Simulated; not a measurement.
# C4H3F7: single points with varied inputs

How do the results and run time of C4H3F7 respond when the settings are drawn wide?

Method: the settings change from run to run; program: unnamed code, Gaussian basis.

## Step 1: The relaxed structure

The geometry comes from an earlier relaxation with PBE0-D4 in a triple-zeta def2 set; it is a stationary point, not always the lowest conformer.

SMILES `FCC(F)(C(F)F)C(F)(F)F`, 14 atoms, charge 0, spin multiplicity 1.

Atoms are counted from 1 here; the program's logs count them from 0.

Bond lengths: F1–C2 1.374 Å, C2–C3 1.518 Å, C2–H12 1.092 Å, C2–H13 1.091 Å, C3–F4 1.372 Å, C3–C5 1.536 Å, C3–C8 1.541 Å, C5–F6 1.345 Å, C5–F7 1.349 Å, C5–H14 1.093 Å, C8–F9 1.332 Å, C8–F10 1.322 Å, C8–F11 1.339 Å. Angles: F1–C2–C3 109.3°, F1–C2–H12 108.9°, F1–C2–H13 108.7°, C3–C2–H12 110.3°, C3–C2–H13 109.3°, H12–C2–H13 110.3°, C2–C3–F4 109.3°, C2–C3–C5 110.6°, C2–C3–C8 109.8°, F4–C3–C5 106.2°, F4–C3–C8 106.8°, C5–C3–C8 113.9°, C3–C5–F6 111.0°, C3–C5–F7 110.1°, C3–C5–H14 109.2°, F6–C5–F7 108.2°, F6–C5–H14 108.9°, F7–C5–H14 109.3° and more.

Geometry (Å):

| atom | x (Å) | y (Å) | z (Å) |
| --- | --- | --- | --- |
| F1 | -1.67427 | 0.53599 | 1.58747 |
| C2 | -1.32830 | -0.26429 | 0.52594 |
| C3 | 0.16962 | -0.17377 | 0.29735 |
| F4 | 0.82530 | -0.78196 | 1.33790 |
| C5 | 0.63037 | 1.29176 | 0.29990 |
| F6 | 1.91845 | 1.39382 | -0.07364 |
| F7 | -0.11704 | 2.01494 | -0.55959 |
| C8 | 0.55120 | -0.94506 | -0.98114 |
| F9 | 0.11817 | -0.30412 | -2.06552 |
| F10 | 1.85773 | -1.11982 | -1.08168 |
| F11 | -0.02133 | -2.15501 | -0.96638 |
| H12 | -1.86800 | 0.07211 | -0.36192 |
| H13 | -1.59450 | -1.29539 | 0.76318 |
| H14 | 0.51969 | 1.70148 | 1.30694 |

## Step 2: CCSD/cc-pVTZ-DK

Options: 1 DIIS vectors.

The input, in.yaml:

```yaml
crystal:
  periodic: [false, false, false]
  atoms:
    - {symbol: F, position_ang: [-1.674270, 0.535992, 1.587467]}
    - {symbol: C, position_ang: [-1.328295, -0.264291, 0.525935]}
    - {symbol: C, position_ang: [0.169625, -0.173765, 0.297348]}
    - {symbol: F, position_ang: [0.825300, -0.781958, 1.337895]}
    - {symbol: C, position_ang: [0.630368, 1.291759, 0.299899]}
    - {symbol: F, position_ang: [1.918454, 1.393823, -0.073642]}
    - {symbol: F, position_ang: [-0.117036, 2.014937, -0.559592]}
    - {symbol: C, position_ang: [0.551196, -0.945058, -0.981139]}
    - {symbol: F, position_ang: [0.118166, -0.304117, -2.065518]}
    - {symbol: F, position_ang: [1.857733, -1.119816, -1.081678]}
    - {symbol: F, position_ang: [-0.021329, -2.155010, -0.966376]}
    - {symbol: H, position_ang: [-1.868002, 0.072115, -0.361924]}
    - {symbol: H, position_ang: [-1.594500, -1.295390, 0.763181]}
    - {symbol: H, position_ang: [0.519691, 1.701480, 1.306943]}
basis:
  gaussian: {orbitals: cc-pVTZ-DK}
hamiltonian: {xc: {name: HF}}
correlation: {method: ccsd, diis_vectors: 1}
```

The run is started by

```sh
> dft run in.yaml --threads 4 --pin off --events-out ev --progress --plain --max-ram 41984MiB --backend cuda --devices 0, --max-vram 37GiB
```

Standard output:

```text
Functional definition: HF
  name "HF"
  cite "Fock, Z. Phys. 61, 126 (1930) doi:10.1007/BF01340294"
  parent pbe
  exchange = exact_x
  correlation = 0
2298 factors; integrals over basis functions are off by at most 9.2e-4 eV
mean field evaluation 1: about -23129.9634 eV, gradient 6.1e1 eV
mean field evaluation 2: about -23130.3641 eV, gradient 6.1e1 eV
mean field evaluation 4: about -23137.0484 eV, gradient 5.4e0 eV
mean field evaluation 8: about -23137.1399 eV, gradient 3.7e-1 eV
mean field evaluation 16: about -23129.9642 eV, gradient 6.1e1 eV
mean field -23137.14037755 eV, -850.2742259579 hartree, gradient 2.6e-6 eV, S^2 0.000000; 0 other end points of the search recorded, 0 dependent functions left out
11 core orbitals not correlated: weight in the atoms' cores, before any rotation towards them, 1.000 or more for the frozen orbitals, at most 0.000 for the correlated occupied ones
reference -23137.14037755 eV, -850.2742259579 hartree; 34, 34 occupied and 327, 327 virtual orbitals, 2298 factors
second order -65.05204702 eV of doubles, -0.00000000 eV of singles
cycle   1  -63.99821538 eV  change     1.1e0 eV  update   1.5e-1
cycle   2  -65.28506976 eV  change    -1.3e0 eV  update   4.4e-2
cycle   3  -65.41421004 eV  change   -1.3e-1 eV  update   2.0e-2
cycle   4  -65.51317198 eV  change   -9.9e-2 eV  update   7.6e-3
cycle   5  -65.52844490 eV  change   -1.5e-2 eV  update   3.5e-3
cycle   6  -65.52996305 eV  change   -1.5e-3 eV  update   1.2e-3
cycle   7  -65.53030522 eV  change   -3.4e-4 eV  update   6.4e-4
cycle   8  -65.53068972 eV  change   -3.8e-4 eV  update   3.0e-4
cycle   9  -65.53062377 eV  change    6.6e-5 eV  update   1.1e-4
cycle  10  -65.53054674 eV  change    7.7e-5 eV  update   3.7e-5
cycle  11  -65.53053281 eV  change    1.4e-5 eV  update   1.7e-5
Total energy: -23202.67091036 eV, -852.6824286204 hartree
Relativity: scalar
```

Run time: 6.5 s. Hardware: 1 × H100 (card shared with other runs) with 4 threads of AMD EPYC 7R13, shared host; peak host memory 0.88 GiB.

T1 0.012.

## Step 3: B2PLYP/cc-pVDZ

Set apart from the defaults: charge -1, multiplicity 2, the search for lower states set to light.

Edit in.yaml of step 2 so:

```diff
@@ -18,4 +18,6 @@
 basis:
-  gaussian: {orbitals: cc-pVTZ-DK}
-hamiltonian: {xc: {name: HF}}
-correlation: {method: ccsd, diis_vectors: 1}
+  gaussian: {orbitals: cc-pVDZ}
+total_charge: -1
+magnetization: {spin_polarized: true, initial_magnetization: 1}
+hamiltonian: {xc: {name: B2PLYP}}
+scf: {lower_state_search: light}
```

The run is started by

```sh
> dft run in.yaml --threads 4 --pin off --events-out ev --progress --plain --max-ram 41984MiB --backend cpu
```

Standard output (excerpt; [...] marks lines left out):

```text
Functional definition: B2PLYP
  name "B2PLYP"
  cite "Grimme, J. Chem. Phys. 124, 034108 (2006) doi:10.1063/1.2148954"
  cite "Becke, Phys. Rev. A 38, 3098 (1988) doi:10.1103/PhysRevA.38.3098"
  cite "Lee, Yang & Parr, Phys. Rev. B 37, 785 (1988) doi:10.1103/PhysRevB.37.785"
[...]
1553 factors; integrals over basis functions are off by at most 1.1e-3 eV
[...]
mean field -23177.55015195 eV, -851.7592577763 hartree, gradient 4.3e-7 eV, S^2 0.753638; 6 other end points of the search recorded, 0 dependent functions left out
11 core orbitals not correlated: weight in the atoms' cores, before any rotation towards them, 1.000 or more for the frozen orbitals, at most 0.000 for the correlated occupied ones
reference -23177.55028688 eV, -851.7592627349 hartree; 35, 34 occupied and 123, 124 virtual orbitals, 1553 factors
second order -60.38608729 eV of doubles, -0.00000000 eV of singles
Total energy: -23193.85453044 eV, -852.3584326346 hartree
```

It took 27 s on 4 threads of AMD EPYC 7R13, shared host; peak memory 0.89 GiB.

⟨S²⟩ 0.754.

## Step 4: BLYP/def2-mTZVPP

This run has D3(BJ) dispersion, high accuracy.

Edit in.yaml of step 3 so:

```diff
@@ -18,6 +18,4 @@
 basis:
-  gaussian: {orbitals: cc-pVDZ}
-total_charge: -1
-magnetization: {spin_polarized: true, initial_magnetization: 1}
-hamiltonian: {xc: {name: B2PLYP}}
-scf: {lower_state_search: light}
+  gaussian: {orbitals: def2-mTZVPP}
+hamiltonian: {xc: {name: BLYP}, dispersion: d3bj}
+accuracy: high
```

Same command.

Standard output:

```text
Functional definition: BLYP
  name "BLYP"
  cite "Becke, Phys. Rev. A 38, 3098 (1988) doi:10.1103/PhysRevA.38.3098"
  cite "Lee, Yang & Parr, Phys. Rev. B 37, 785 (1988) doi:10.1103/PhysRevB.37.785"
  parameter beta = 0.0042
  parameter a = 0.04918
  parameter b = 0.132
  parameter c = 0.2533
  parameter d = 0.349
  exchange = b88_x(beta = beta)
  correlation = lyp_c(a = a, b = b, c = c, d = d)
5441 factors; integrals over basis functions are off by at most 2.9e-8 eV
mean field evaluation 1: about -23214.0771 eV, gradient 6.8e1 eV
mean field evaluation 2: about -23207.8237 eV, gradient 9.5e1 eV
mean field evaluation 4: about -23220.9663 eV, gradient 4.9e0 eV
mean field evaluation 8: about -23221.0163 eV, gradient 1.5e-1 eV
mean field evaluation 16: about -23221.0164 eV, gradient 3.4e-5 eV
mean field -23221.01637038 eV, -853.3566118411 hartree, gradient 3.2e-8 eV, S^2 0.000000; 0 other end points of the search recorded, 0 dependent functions left out
reference -23221.01642556 eV, -853.3566138692 hartree; 45, 45 occupied and 214, 214 virtual orbitals, 5441 factors
Total energy: -23221.66228348 eV, -853.3803487098 hartree
```

It took 15 s on 4 threads of AMD EPYC 7R13, shared host; peak memory 2.2 GiB.

## Step 5: PBE-QIDH/pcseg-2

Options: multiplicity 3, atoms shaken by 0.15 Å, high accuracy.

The input, in.yaml:

```yaml
crystal:
  periodic: [false, false, false]
  atoms:
    - {symbol: F, position_ang: [-1.666738, 0.238852, 2.000243]}
    - {symbol: C, position_ang: [-1.182898, -0.096609, 0.466057]}
    - {symbol: C, position_ang: [0.129557, -0.152113, 0.419721]}
    - {symbol: F, position_ang: [0.898497, -0.717067, 1.640850]}
    - {symbol: C, position_ang: [0.844519, 1.251965, 0.251518]}
    - {symbol: F, position_ang: [1.967180, 1.351597, 0.099079]}
    - {symbol: F, position_ang: [0.016648, 2.021741, -0.467642]}
    - {symbol: C, position_ang: [0.483630, -1.069331, -1.090067]}
    - {symbol: F, position_ang: [-0.148715, -0.045551, -2.067415]}
    - {symbol: F, position_ang: [1.902494, -0.979125, -0.844920]}
    - {symbol: F, position_ang: [-0.048896, -2.222964, -1.345345]}
    - {symbol: H, position_ang: [-1.768926, -0.038483, -0.492809]}
    - {symbol: H, position_ang: [-2.053284, -1.189125, 0.895245]}
    - {symbol: H, position_ang: [0.490396, 1.796159, 1.183466]}
basis:
  gaussian: {orbitals: pcseg-2}
magnetization: {spin_polarized: true, initial_magnetization: 2}
hamiltonian: {xc: {name: PBE-QIDH}}
accuracy: high
```

The run is started by

```sh
> dft run in.yaml --threads 4 --pin off --events-out ev --progress --plain --max-ram 41984MiB --backend cuda --devices 0, --max-vram 37GiB
```

Standard output (excerpt; [...] marks lines left out):

```text
Functional definition: PBE-QIDH
  name "PBE-QIDH"
  cite "Brémond, Sancho-García, Pérez-Jiménez & Adamo, J. Chem. Phys. 141, 031101 (2014) doi:10.1063/1.4890314"
  cite "Perdew, Burke & Ernzerhof, Phys. Rev. Lett. 77, 3865 (1996) doi:10.1103/PhysRevLett.77.3865"
[...]
6983 factors; integrals over basis functions are off by at most 2.4e-8 eV
[...]
mean field -23160.92900911 eV, -851.1484420434 hartree, gradient 6.3e-8 eV, S^2 2.050870; 2 other end points of the search recorded, 0 dependent functions left out
11 core orbitals not correlated: weight in the atoms' cores, before any rotation towards them, 1.000 or more for the frozen orbitals, at most 0.000 for the correlated occupied ones
reference -23160.92901043 eV, -851.1484420917 hartree; 35, 33 occupied and 326, 328 virtual orbitals, 6983 factors
second order -71.65846152 eV of doubles, -0.00000000 eV of singles
Total energy: -23184.81516427 eV, -852.0262420547 hartree
```

Run time: 15 s. Hardware: 1 × H100 (card shared with other runs) with 4 threads of AMD EPYC 7R13, shared host; peak host memory 4.5 GiB.

⟨S²⟩ 2.051.

## Step 6: wPBEh/cc-pVTZ-DK

Options: charge +1, multiplicity 2, restricted open-shell orbitals, atoms shaken by 0.03 Å, a grid of angular degree 47.

The input, in.yaml:

```yaml
crystal:
  periodic: [false, false, false]
  atoms:
    - {symbol: F, position_ang: [-1.686593, 0.537454, 1.609615]}
    - {symbol: C, position_ang: [-1.340685, -0.276917, 0.552050]}
    - {symbol: C, position_ang: [0.133444, -0.201845, 0.283506]}
    - {symbol: F, position_ang: [0.845768, -0.747542, 1.337643]}
    - {symbol: C, position_ang: [0.593388, 1.329234, 0.312504]}
    - {symbol: F, position_ang: [1.904369, 1.360845, -0.092917]}
    - {symbol: F, position_ang: [-0.144183, 2.057959, -0.529798]}
    - {symbol: C, position_ang: [0.598644, -0.953780, -0.986240]}
    - {symbol: F, position_ang: [0.134100, -0.316449, -2.084418]}
    - {symbol: F, position_ang: [1.877852, -1.129506, -1.089386]}
    - {symbol: F, position_ang: [-0.053917, -2.126387, -0.920712]}
    - {symbol: H, position_ang: [-1.846078, 0.075405, -0.361642]}
    - {symbol: H, position_ang: [-1.636360, -1.261041, 0.778758]}
    - {symbol: H, position_ang: [0.565716, 1.655585, 1.319635]}
basis:
  gaussian: {orbitals: cc-pVTZ-DK, final_grid: {core_spheres: 20, valence_spheres: 16, degree: 47}}
total_charge: 1
magnetization: {spin_polarized: false, initial_magnetization: 1}
hamiltonian: {xc: {name: wPBEh}}
```

The command is unchanged.

Standard output (excerpt; [...] marks lines left out):

```text
Functional definition: wPBEh
  name "wPBEh"
  cite "Heyd, Scuseria & Ernzerhof, J. Chem. Phys. 118, 8207 (2003) doi:10.1063/1.1564060"
  cite "Krukau, Vydrov, Izmaylov & Scuseria, J. Chem. Phys. 125, 224106 (2006) doi:10.1063/1.2404663"
  cite "Heyd & Scuseria, J. Chem. Phys. 120, 7274 (2004) doi:10.1063/1.1668634"
  cite "Ernzerhof & Perdew, J. Chem. Phys. 109, 3313 (1998) doi:10.1063/1.476928"
  cite "Perdew, Burke & Ernzerhof, Phys. Rev. Lett. 77, 3865 (1996) doi:10.1103/PhysRevLett.77.3865"
  parent pbe
[...]
1898 factors; their error is unknown
117 factors; integrals over basis functions are off by at most 2.1e-7 eV
[...]
mean field -23209.16561472 eV, -852.9211046036 hartree, gradient 1.3e-5 eV, S^2 0.750000; 8 other end points of the search recorded, 0 dependent functions left out
reference -23209.16564235 eV, -852.9211056190 hartree; 45, 44 occupied and 327, 328 virtual orbitals, 1898 factors
Total energy: -23209.16564235 eV, -852.9211056190 hartree
Relativity: scalar
```

Run time: 11 s. Hardware: 1 × H100 (card shared with other runs) with 4 threads of AMD EPYC 7R13, shared host; peak host memory 1 GiB.

[end of part 1 of 2]
